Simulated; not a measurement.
# AlBW: structure and electronic properties, part 3 of 4

The task, for AlBW: find the equilibrium cell, see whether it has a gap, which orbitals make up the states near it and how charge is shared and compare with the cell as listed.

DFT PBE, scalar-relativistic, plane waves, PAW.

## Step 4: Changed: ecutwfc 300 eV, scf.algorithm density_mixing, accuracy high

The input, input.yaml:

```yaml
crystal:
  lattice:
    - [1.6098883109, -6.9964124141, 0.0]
    - [1.6098883109, 6.9964124141, 0.0]
    - [0.0, 0.0, 3.1220742155]
  atoms:
    - { symbol: Al, position: [0.6998960374, 0.3001039626, 0.75] }
    - { symbol: Al, position: [0.3001039626, 0.6998960374, 0.25] }
    - { symbol: B, position: [0.5340638359, 0.4659361641, 0.75] }
    - { symbol: B, position: [0.4659361641, 0.5340638359, 0.25] }
    - { symbol: W, position: [0.0901651996, 0.9098348004, 0.25] }
    - { symbol: W, position: [0.9098348004, 0.0901651996, 0.75] }
basis:
  ecutwfc: "300 eV"
kpoints:
  mp_grid: { grid: [12, 12, 12] }
hamiltonian:
  xc: pbe
scf:
  occupations: { method: gaussian, width: 0.1 }
  algorithm: density_mixing
output:
  forces: true
  eigenvalues: true
  stress: true
accuracy: high
```

Launch:

```bash
> dft run input.yaml --threads 1 --pin off --max-ram 2560MiB --backend cpu --events-out ev --progress --plain --runs-dir out
```

Output (excerpt; [...] marks lines left out):

```text
Warning: basis.ecutwfc = 300 eV is below the records' recommended 420 eV, and the density's cutoff is lower with it unless basis.ecutrho_ratio is high enough to keep the records' density cutoff: compare with a run at a higher cutoff
Warning: RAYON_NUM_THREADS=1 ignored (pool sized by the plan → 1); use --threads N
[...]
Pseudopotentials: kind: paw
Pseudopotential: Al, paw, valence charge 3, recommended cutoff 420 eV (normal), Al.paw
Pseudopotential: B, paw, valence charge 3, recommended cutoff 420 eV (normal), B.paw
[...]
  atom   1  Al     0.00000000    -0.01545481     0.00000000
  atom   2  Al     0.00000000     0.01545481     0.00000000
  atom   3  B      0.00000000     0.00796426     0.00000000
  atom   4  B      0.00000000    -0.00796426     0.00000000
  atom   5  W      0.00000000    -0.01482413     0.00000000
  atom   6  W      0.00000000     0.01482413     0.00000000
[...]
--- Stress (GPa, compression-positive) ---
        0.831285       0.000000       0.000000
        0.000000       0.778554       0.000000
        0.000000       0.000000       0.678418
  P = ⅓ Tr σ = 0.7628 GPa (7.628 kbar)
--- Band table (eV; the first three rows and the last of 301) ---
[... band rows left out ...]
[...]
```

It took 21 s on 1 thread of Arm Neoverse V1, shared host; peak memory 0.51 GiB.

| run | ending | energy change | pressure (GPa) | gap (eV) | force (eV/Å) | cycles | time |
| --- | --- | --- | --- | --- | --- | --- | --- |
| step 3 | converged | 0 | 0.0 | 0.00 | 0.00 | - | 3 min |
| variant | converged | +42.6 meV/atom | 0.8 | 0.00 | 0.02 | 7 | 21 s |

Changing the cutoff, solver and accuracy level moves the energy by +42.6 meV/atom, and the pressure goes from 0.0 to 0.8 GPa. The log warns that the cutoff is under what these potentials recommend, so the shift holds truncation error. The variant is not converged in its settings.

## Step 5: Static run: bands, density of states and charges

The input, input.yaml:

```yaml
crystal:
  lattice:
    - [1.6098883109, -6.9964124141, 0.0]
    - [1.6098883109, 6.9964124141, 0.0]
    - [0.0, 0.0, 3.1220742155]
  atoms:
    - { symbol: Al, position: [0.6998960374, 0.3001039626, 0.75] }
    - { symbol: Al, position: [0.3001039626, 0.6998960374, 0.25] }
    - { symbol: B, position: [0.5340638359, 0.4659361641, 0.75] }
    - { symbol: B, position: [0.4659361641, 0.5340638359, 0.25] }
    - { symbol: W, position: [0.0901651996, 0.9098348004, 0.25] }
    - { symbol: W, position: [0.9098348004, 0.0901651996, 0.75] }
basis:
  ecutwfc: 420
kpoints:
  mp_grid: { grid: [12, 12, 12] }
  band_path:
    path:
      - [[0.0, 0.0, 0.0], [-0.5, 0.5, 0.0], [-0.26323673, 0.73676327, 0.0]]
      - [[0.26323673, 0.26323673, 0.0], [0.0, 0.0, 0.0], [0.0, 0.0, 0.5], [0.26323673, 0.26323673, 0.5]]
      - [[-0.26323673, 0.73676327, 0.5], [-0.5, 0.5, 0.5], [-0.5, 0.5, 0.0]]
      - [[0.0, 0.0, 0.0], [0.0, 0.5, 0.0], [0.0, 0.5, 0.5], [0.0, 0.0, 0.5], [-0.5, 0.5, 0.5]]
    npoints: 14
hamiltonian:
  xc: pbe
scf:
  occupations: { method: gaussian, width: 0.1 }
  n_extra_bands: 15
output:
  forces: true
  stress: true
  eigenvalues: true
  populations: true
  dos: { projected: true, de: 0.02, nscf_kmesh: { grid: [18, 18, 18] } }
  bader: true
  write_density: true
  write_potential: true
  elf: true
  volumetric_format: npy
```

Launch:

```bash
> dft run input.yaml --threads 1 --pin off --max-ram 2560MiB --backend cpu --events-out ev --progress --plain --runs-dir out
```

Output:

```text
Warning: RAYON_NUM_THREADS=1 ignored (pool sized by the plan → 1); use --threads N
basis.fft_grid_basis auto: the FFT boxes are laid along the combinations [[1, 1, 0], [0, 1, 0], [0, 0, 1]] of the cell's own vectors, 3.220, 7.179 and 3.122 Å long. The dense box has 24×48×24 points. Along the cell's own vectors, as sized, it would have 48×48×24, 2.00 times as many. Of the 8 symmetry operations that the crystal satisfies within crystal.symmetry.tolerance (time reversal apart; of a slab, those that keep its plane) the dense box along the cell's own vectors carries 8, and the one as laid loses 4 of those. basis.fft_grid_basis: typed keeps the cell's own vectors: state it where this run's energies or levels are differenced outside the engine with another run's, or held beside a run that keeps those vectors. Those combinations have planes normal to reciprocal vector 3, as the cell's own vectors have. Each planar average written beside output.write_density, output.write_potential has a row for each plane of the box: 24. The volumetric files lie along those combinations, not along the cell's own vectors: a cube or XSF file states them, and fields.json those of NumPy files.
scf.n_extra_bands = 15 over 20 filled bands (N_el = 40.0): the run solves 35 bands
Engine: dft, aarch64-unknown-linux-gnu
Pseudopotentials: kind: paw
Pseudopotential: Al, paw, valence charge 3, recommended cutoff 420 eV (normal), Al.paw
Pseudopotential: B, paw, valence charge 3, recommended cutoff 420 eV (normal), B.paw
Pseudopotential: W, paw, valence charge 14, recommended cutoff 420 eV (normal), W.paw
Functional definition: PBE
  parameter kappa = 0.804
  parameter beta = 0.06672455060314922
  exchange = pbe_x(kappa = kappa, mu = beta*pi^2/3)
  correlation = pbe_c(beta = beta)
Crystal: 6 atoms, lattice volume = 70.331 Å³
Basis set: ecut = 420 eV, 1377 PW (Γ), FFT grids on a1+a2, a2, a3, exchange–correlation on 48×96×48 points (8 copies of the dense FFT grid, shifted against one another)
Bands: 35, of which v1, the nominal top of the filled ones, is band 20 counted from 1 (19 counted from 0)
Symmetry: 8 space group operations
Space group: Cmcm (ITA 63), of the structure as read, at distance tolerance 4.1e-5 Å
k-points: 301 of 1728
Non-local potential: Al, projectors of the file, l = 0: 2, l = 1: 2, l = 2: 1
Non-local potential: B, projectors of the file, l = 0: 2, l = 1: 2, l = 2: 1
Non-local potential: W, projectors of the file, l = 0: 3, l = 1: 2, l = 2: 2, l = 3: 1
PAW form: soft (Blöchl's): semilocal exchange-correlation on the pseudo side does not see the compensation charge
PAW one-centre angular grid: Al, 110 points (default); XC on 64 Gauss nodes
PAW one-centre angular grid: B, 110 points (default); XC on 64 Gauss nodes
PAW one-centre angular grid: W, 590 points (default); XC on 64 Gauss nodes
Initial density: superposition of atomic densities (neutral atoms: chi_scale 0, normalization atom), corrected by the library's trained network
Initial wavefunctions: pseudopotential atomic-orbital guess
Functional: x = pbe(κ = 0.804, μ = 0.2195149727645171), c = pbe(β = 0.06672455060314922)
SCF iter   1: F=—  HF=-22158.284448 eV  |F-HF|=—  |Δ(HF+E_count)|=         —  Δρ=2.19e-3  dr2=4.23e-3  ethr=1.77e-3  ⟨swp⟩=5.1  Hψ=48217  notcnv=0  defer=490
preconditioner: auto → Kerker (q_TF=auto, 2.483 Å⁻¹)  [metal: Δε(μ)=0.010 eV  Ē_g=10.584 eV  σ=0.100 eV  W_gap=0.06  n_scr=18 (ndim 8)  ℏωp=21.7 eV  f_vac=0.000  D(μ)=1.22/eV (n_scr^D=2)]
SCF iter   2: F=—  HF=-22158.284358 eV  |F-HF|=—  |Δ(HF+E_count)|=   9.04e-5  Δρ=1.34e-3  dr2=2.40e-3  ethr=1.06e-5  ⟨swp⟩=1.4  Hψ=13172  notcnv=0  defer=791
SCF iter   3: F=—  HF=-22158.284230 eV  |F-HF|=—  |Δ(HF+E_count)|=   1.28e-4  Δρ=2.91e-4  dr2=4.83e-5  ethr=6.01e-6  ⟨swp⟩=2.1  Hψ=9811  notcnv=0  defer=791
SCF iter   4: F=—  HF=-22158.284180 eV  |F-HF|=—  |Δ(HF+E_count)|=   5.01e-5  Δρ=7.38e-5  dr2=9.31e-6  ethr=1.21e-7  ⟨swp⟩=2.0  Hψ=11667  notcnv=0  defer=791
SCF iter   5: F=—  HF=-22158.284178 eV  |F-HF|=—  |Δ(HF+E_count)|=   1.58e-6  Δρ=1.70e-5  dr2=7.24e-7  ethr=2.33e-8  ⟨swp⟩=2.2  Hψ=10539  notcnv=0  defer=791
SCF iter   6: F=-22158.284178 eV  HF=-22158.284178 eV  |F-HF|=8.65e-9  |Δ(HF+E_count)|=   1.22e-7  Δρ=2.22e-6  dr2=1.02e-8  ethr=2.50e-10  ⟨swp⟩=13.8  Hψ=70866  notcnv=0
SCF 1 converged in 6 iterations: F = -22158.284178 eV  dr2 = 1.02e-8
NSCF: frozen V_eff on 158 k-points
NSCF: frozen V_eff on 910 k-points
SCF converged after 6 iterations
Free energy (F): -22158.284178 eV
Harris-Foulkes:  -22158.284178 eV  (|F-HF|=8.65e-9)
Internal energy: -22158.277996 eV  (E = F + TS)
E sigma→0 (E₀):  -22158.281087 eV
Entropy (-TS):   -0.006183 eV (-1.030 meV/atom)
Fermi energy:    16.602047 eV
--- Per-component energies (eV) ---
  E_band       = -222.345535
  E_kinetic    = 1054.219636
  E_local      = -2436.832161  (includes V_loc(G=0)·N_el)
  E_nonlocal   = 43.434791
  E_hartree    = 999.515428
  E_xc         = -682.165488
  E_vxc        = -617.877945  (∫ρ·V_xc dr)
  E_paw        = -18218.051398  (= ΣΔE_a)
  E_vpaw       = -264.324219  (= ΣTr[D̂ρ^β])
  E_aug_tail   = -0.000115  (compensation charges beyond the density's cutoff)
  E_ewald      = -2918.398689
  E_smearing   = -0.006183  (= −TS)
  E_closure    = 0.000000  (closes the sum)
  Σ components = -22158.284178   (vs F -22158.284178, Δ=0.00e0)
--- Forces (eV/Å), atoms counted from 1 ---
  atom   1  Al     0.00000000    -0.00217291     0.00000000
  atom   2  Al     0.00000000     0.00217291     0.00000000
  atom   3  B      0.00000000    -0.00355349     0.00000000
  atom   4  B      0.00000000     0.00355349     0.00000000
  atom   5  W      0.00000000     0.00137336     0.00000000
  atom   6  W      0.00000000    -0.00137336     0.00000000
  max |Σ_I F_I| component: 2.17e-19 eV/Å
--- Stress (GPa, compression-positive) ---
       -0.000960       0.000000       0.000000
        0.000000       0.044717       0.000000
        0.000000       0.000000       0.004472
  P = ⅓ Tr σ = 0.0161 GPa (0.161 kbar)
--- Band table (eV; the first three rows and the last of 301) ---
  k-point 0: bands = ["-57.7058", "-57.6832", "-22.1365", "-22.0188", "-21.9643", "-21.9291", "-21.8356", "-21.8078", "2.8383", "6.5663", "6.8160", "11.8376", "11.9624", "11.9951", "12.0961", "12.5584", "13.5318", "15.9438", "16.6454", "16.9424", "17.5996", "17.6818", "18.6105", "18.9081", "19.7548", "20.0994", "21.2924", "21.4911", "21.6490", "21.8146", "23.3606", "23.7529", "23.7892", "24.7097", "28.1200"]
  k-point 1: bands = ["-57.7047", "-57.6829", "-22.1325", "-22.0160", "-21.9633", "-21.9526", "-21.8528", "-21.8052", "2.9454", "6.7014", "6.8946", "11.1084", "11.9071", "11.9764", "12.6162", "12.8245", "13.5352", "15.6754", "16.3906", "16.7559", "17.0796", "17.4431", "18.9895", "19.2680", "19.7325", "20.6185", "20.6838", "20.9615", "21.3222", "22.6240", "23.4924", "24.3628", "24.3834", "25.2282", "27.9958"]
  k-point 2: bands = ["-57.7015", "-57.6820", "-22.1243", "-22.0106", "-22.0079", "-21.9606", "-21.8960", "-21.8049", "3.2583", "7.0920", "7.1297", "10.0971", "12.0084", "12.0825", "12.7471", "13.0404", "13.7460", "14.8948", "15.9325", "16.4599", "16.7017", "16.9680", "19.0476", "19.5891", "19.9784", "20.0290", "20.2795", "21.1315", "22.1095", "22.8173", "24.2937", "25.4341", "25.9949", "26.0445", "27.3143"]
  k-point 300: bands = ["-57.6834", "-57.6834", "-22.2107", "-22.2107", "-21.9622", "-21.9622", "-21.8924", "-21.8924", "6.0582", "6.0582", "9.0367", "9.0367", "11.6281", "11.6281", "12.3716", "12.3716", "12.7577", "12.7577", "16.3209", "16.3209", "16.7729", "16.7729", "18.6842", "18.6842", "19.7508", "19.7508", "22.6840", "22.6840", "23.4947", "23.4947", "25.0329", "25.0329", "26.2206", "26.2206", "26.7064"]
--- Löwdin populations: 6 sites ---
  site symbol       q [e]
     0     Al      2.9487
     1     Al      2.9487
     2      B      3.4590
     3      B      3.4590
     4      W     13.4881
     5      W     13.4881
  spilling = 0.005207 (of n_electrons = 40.000000)
--- Bader charges: 6 sites ---
  site symbol  charge [e]  shift [e]
     0     Al      1.2699     0.0008
     1     Al      1.2698     0.0008
     2      B     -0.8976     0.0000
     3      B     -0.8976     0.0000
     4      W     -0.3723     0.0008
     5      W     -0.3722     0.0008
  estimated error of the sums over rays = 8.7e-4 e
```

Wall time 3.6 min (1 thread of Arm Neoverse V1, shared host); peak memory 1.4 GiB.

Site by site:

| atom | Löwdin electrons | Bader charge (e) | Bader volume (Å³) |
| --- | --- | --- | --- |
| Al1 | 2.95 | +1.27 | 8.5 |
| Al2 | 2.95 | +1.27 | 8.5 |
| B3 | 3.46 | -0.90 | 8.6 |
| B4 | 3.46 | -0.90 | 8.6 |
| W5 | 13.49 | -0.37 | 18.1 |
| W6 | 13.49 | -0.37 | 18.1 |

The Löwdin counts miss 0.21 of the 40 electrons, which the atomic orbitals do not span, so they are no charges.

bands.tsv at the labelled points (eV, zero at the Fermi level; the bands nearest the Fermi level):

```
point  band 17  band 18  band 19  band 20  band 21  band 22  band 23  band 24
    Γ    -3.07    -0.66     0.04     0.34     1.00     1.08     2.01     2.31
    Y    -2.53     0.08     0.31     0.32     0.62     0.65     1.02     2.64
   C0    -2.63    -1.90    -1.78    -1.14     1.08     1.33     1.74     1.98
   Σ0    -2.63    -1.90    -1.78    -1.14     1.08     1.33     1.74     1.98
    Γ    -3.07    -0.66     0.04     0.34     1.00     1.08     2.01     2.31
    Z    -3.56    -3.56    -0.12    -0.12     0.36     0.36     2.47     2.47
   A0    -2.44    -2.44    -2.08    -2.08     2.40     2.40     2.50     2.50
   E0    -2.44    -2.44    -2.08    -2.08     2.40     2.40     2.50     2.50
    T    -3.84    -3.84    -0.28    -0.28     0.17     0.17     2.08     2.08
    Y    -2.53     0.08     0.31     0.32     0.62     0.65     1.02     2.64
    Γ    -3.07    -0.66     0.04     0.34     1.00     1.08     2.01     2.31
    S    -2.45    -1.92    -1.78    -1.14     1.11     1.32     1.36     2.46
    R    -2.39    -2.39    -2.08    -2.08     2.26     2.26     2.50     2.50
    Z    -3.56    -3.56    -0.12    -0.12     0.36     0.36     2.47     2.47
    T    -3.84    -3.84    -0.28    -0.28     0.17     0.17     2.08     2.08
```

Counts of states by energy window (eV from the Fermi level), total and by projection:

| from | to | total | Al 3s | Al 3p | B 2p | W 5d |
| --- | --- | --- | --- | --- | --- | --- |
| -8 | -7 | 1.50 | 0.21 | 0.30 | 0.42 | 0.36 |
| -7 | -6 | 2.16 | 0.22 | 0.26 | 0.84 | 0.64 |
| -6 | -5 | 2.55 | 0.12 | 0.42 | 0.92 | 0.92 |
| -5 | -4 | 3.50 | 0.06 | 0.74 | 1.03 | 1.53 |
| -4 | -3 | 2.27 | 0.03 | 0.47 | 0.28 | 1.40 |
| -3 | -2 | 3.10 | 0.14 | 0.72 | 0.30 | 1.75 |
| -2 | -1 | 2.95 | 0.16 | 0.48 | 0.18 | 2.02 |
| -1 | 0 | 1.15 | 0.03 | 0.14 | 0.09 | 0.84 |
| 0 | 1 | 1.64 | 0.06 | 0.20 | 0.18 | 1.14 |
| 1 | 2 | 3.01 | 0.19 | 0.31 | 0.35 | 1.86 |
| 2 | 3 | 3.82 | 0.27 | 0.40 | 0.48 | 2.06 |
| 3 | 4 | 3.59 | 0.33 | 0.51 | 0.52 | 1.41 |
| 4 | 5 | 2.84 | 0.35 | 0.49 | 0.49 | 0.77 |
| 5 | 6 | 2.16 | 0.25 | 0.40 | 0.47 | 0.49 |

Below -8 eV lie 21 or so more states.

Axes a, b and c in the maps are those of this run's conventional cell (a, b, c = 3.220, 13.993, 3.122 Å).

Density in a lattice plane of the grid's cell (edges 13.99 and 3.12 Å, at 0.000 of the third edge), which holds Al and B and W.

Values in e/Å³, 6 rows by 12 columns:
```
0.32 4.93 0.46 0.21 0.12 0.54 0.70 0.27 0.23 0.16 0.22 0.31
0.32 4.93 0.46 0.21 0.12 0.54 0.70 0.27 0.23 0.16 0.22 0.31
0.31 1.78 0.29 0.22 0.24 0.37 0.68 0.37 0.24 0.22 0.29 1.78
0.32 0.31 0.22 0.16 0.23 0.27 0.70 0.54 0.12 0.21 0.46 4.93
0.32 0.31 0.22 0.16 0.23 0.27 0.70 0.54 0.12 0.21 0.46 4.93
0.31 1.78 0.29 0.22 0.24 0.37 0.68 0.37 0.24 0.22 0.29 1.78
```
Columns run along the first of these edges and rows up along the second, over one cell in 12 and 6 even steps from the bottom left corner. Atoms in the plane (fractional): Al at (0.30, 0.75), Al at (0.70, 0.25), B at (0.47, 0.75), B at (0.53, 0.25), W at (0.91, 0.25), W at (0.09, 0.75).

ELF in the same plane.

Ten even steps from '0' (0.04) to '9' (0.75):
```
273929500680564574346423
273929500680564574346423
426437626678987662673462
232464347546508600592937
232464347546508600592937
426437626678987662673462
```
Columns run along the first of these edges and rows up along the second, over one cell in 24 and 6 even steps from the bottom left corner. Atoms in the plane (fractional): Al at (0.30, 0.75), Al at (0.70, 0.25), B at (0.47, 0.75), B at (0.53, 0.25), W at (0.91, 0.25), W at (0.09, 0.75).

Both are smooth fields of the valence electrons: close to the nuclei they are not physical.

The highest ELF values outside the cores: 0.75 on the B–B line, 0.9 Å from B; 0.75 on the Al–W line, 1.1 Å from Al; 0.69 beside B, off the lines to its neighbours, 0.8 Å from B.

## Step 6: Back to the database's cell

The input, input.yaml:

```yaml
crystal:
  lattice:
    - [1.60298037, -6.95869978, 0.0]
    - [1.60298037, 6.95869978, 0.0]
    - [0.0, 0.0, 3.10444525]
  atoms:
    - { symbol: Al, position: [0.69986153, 0.30013847, 0.75] }
    - { symbol: Al, position: [0.30013847, 0.69986153, 0.25] }
    - { symbol: B, position: [0.53451529, 0.46548471, 0.75] }
    - { symbol: B, position: [0.46548471, 0.53451529, 0.25] }
    - { symbol: W, position: [0.09041825, 0.90958175, 0.25] }
    - { symbol: W, position: [0.90958175, 0.09041825, 0.75] }
basis:
  ecutwfc: 420
kpoints:
  mp_grid: { grid: [12, 12, 12] }
hamiltonian:
  xc: pbe
scf:
  occupations: { method: gaussian, width: 0.1 }
output:
  forces: true
  stress: true
  eigenvalues: true
  populations: true
  write_density: true
  write_potential: true
  elf: true
  volumetric_format: npy
```

Launch:

```bash
> dft run input.yaml --threads 1 --pin off --max-ram 2560MiB --backend cpu --events-out ev --progress --plain --runs-dir out
```

Output (excerpt; [...] marks lines left out):

```text
[...]
SCF converged after 6 iterations
Free energy (F): -22158.271323 eV
[...]
E sigma→0 (E₀):  -22158.268285 eV
Entropy (-TS):   -0.006077 eV (-1.013 meV/atom)
Fermi energy:    16.886650 eV
[...]
--- Forces (eV/Å), atoms counted from 1 ---
  atom   1  Al     0.00000000    -0.09789339     0.00000000
  atom   2  Al     0.00000000     0.09789339     0.00000000
  atom   3  B      0.00000000     0.06372727     0.00000000
[...]
        0.000000       3.775736       0.000000
        0.000000       0.000000       3.894740
  P = ⅓ Tr σ = 3.7103 GPa (37.103 kbar)
--- Band table (eV; the first three rows and the last of 301) ---
[... band rows left out ...]
[...]
--- Löwdin populations: 6 sites ---
  site symbol       q [e]
     0     Al      2.9405
     1     Al      2.9405
     2      B      3.4586
     3      B      3.4586
     4      W     13.4967
     5      W     13.4967
  spilling = 0.005207 (of n_electrons = 40.000000)
```

It took 39 s on 1 thread of Arm Neoverse V1, shared host; peak memory 0.62 GiB.

Site by site:

| atom | Löwdin electrons |
| --- | --- |
| Al1 | 2.94 |
| Al2 | 2.94 |
| B3 | 3.46 |
| B4 | 3.46 |
| W5 | 13.50 |
| W6 | 13.50 |

The Löwdin counts miss 0.21 of the 40 electrons, which the atomic orbitals do not span, so they are no charges.

The maps below are laid out on this run's own conventional cell (a, b, c = 3.206, 13.917, 3.104 Å).

Density in a lattice plane of the grid's cell (edges 13.92 and 3.10 Å, at 0.000 of the third edge), which holds Al and B and W.

Ten even steps from '0' (0.07 e/Å³) to '9' (4.93 e/Å³):
```
049800000000100000000000
049800000000100000000000
013100000001110000000131
000000000000100000000894
000000000000100000000894
013100000001110000000131
```
Columns run along the first of these edges and rows up along the second, over one cell in 24 and 6 even steps from the bottom left corner. Atoms in the plane (fractional): Al at (0.30, 0.75), Al at (0.70, 0.25), B at (0.47, 0.75), B at (0.53, 0.25), W at (0.91, 0.25), W at (0.09, 0.75).

ELF in the same plane.

Values, 6 rows by 12 columns:
```
0.22 0.30 0.21 0.44 0.04 0.63 0.44 0.35 0.54 0.28 0.47 0.24
0.22 0.30 0.21 0.44 0.04 0.63 0.44 0.35 0.54 0.28 0.47 0.24
0.33 0.51 0.30 0.48 0.47 0.58 0.75 0.58 0.47 0.48 0.30 0.51
0.22 0.24 0.47 0.28 0.54 0.35 0.44 0.63 0.04 0.44 0.21 0.30
0.22 0.24 0.47 0.28 0.54 0.35 0.44 0.63 0.04 0.44 0.21 0.30
0.33 0.51 0.30 0.48 0.47 0.58 0.75 0.58 0.47 0.48 0.30 0.51
```
Columns run along the first of these edges and rows up along the second, over one cell in 12 and 6 even steps from the bottom left corner. Atoms in the plane (fractional): Al at (0.30, 0.75), Al at (0.70, 0.25), B at (0.47, 0.75), B at (0.53, 0.25), W at (0.91, 0.25), W at (0.09, 0.75).

Both are smooth fields of the valence electrons: close to the nuclei they are not physical.

The highest ELF values outside the cores: 0.75 on the B–B line, 0.9 Å from B; 0.75 on the Al–W line, 1.1 Å from Al; 0.69 beside B, off the lines to its neighbours, 0.8 Å from B.

[end of part 3 of 4]
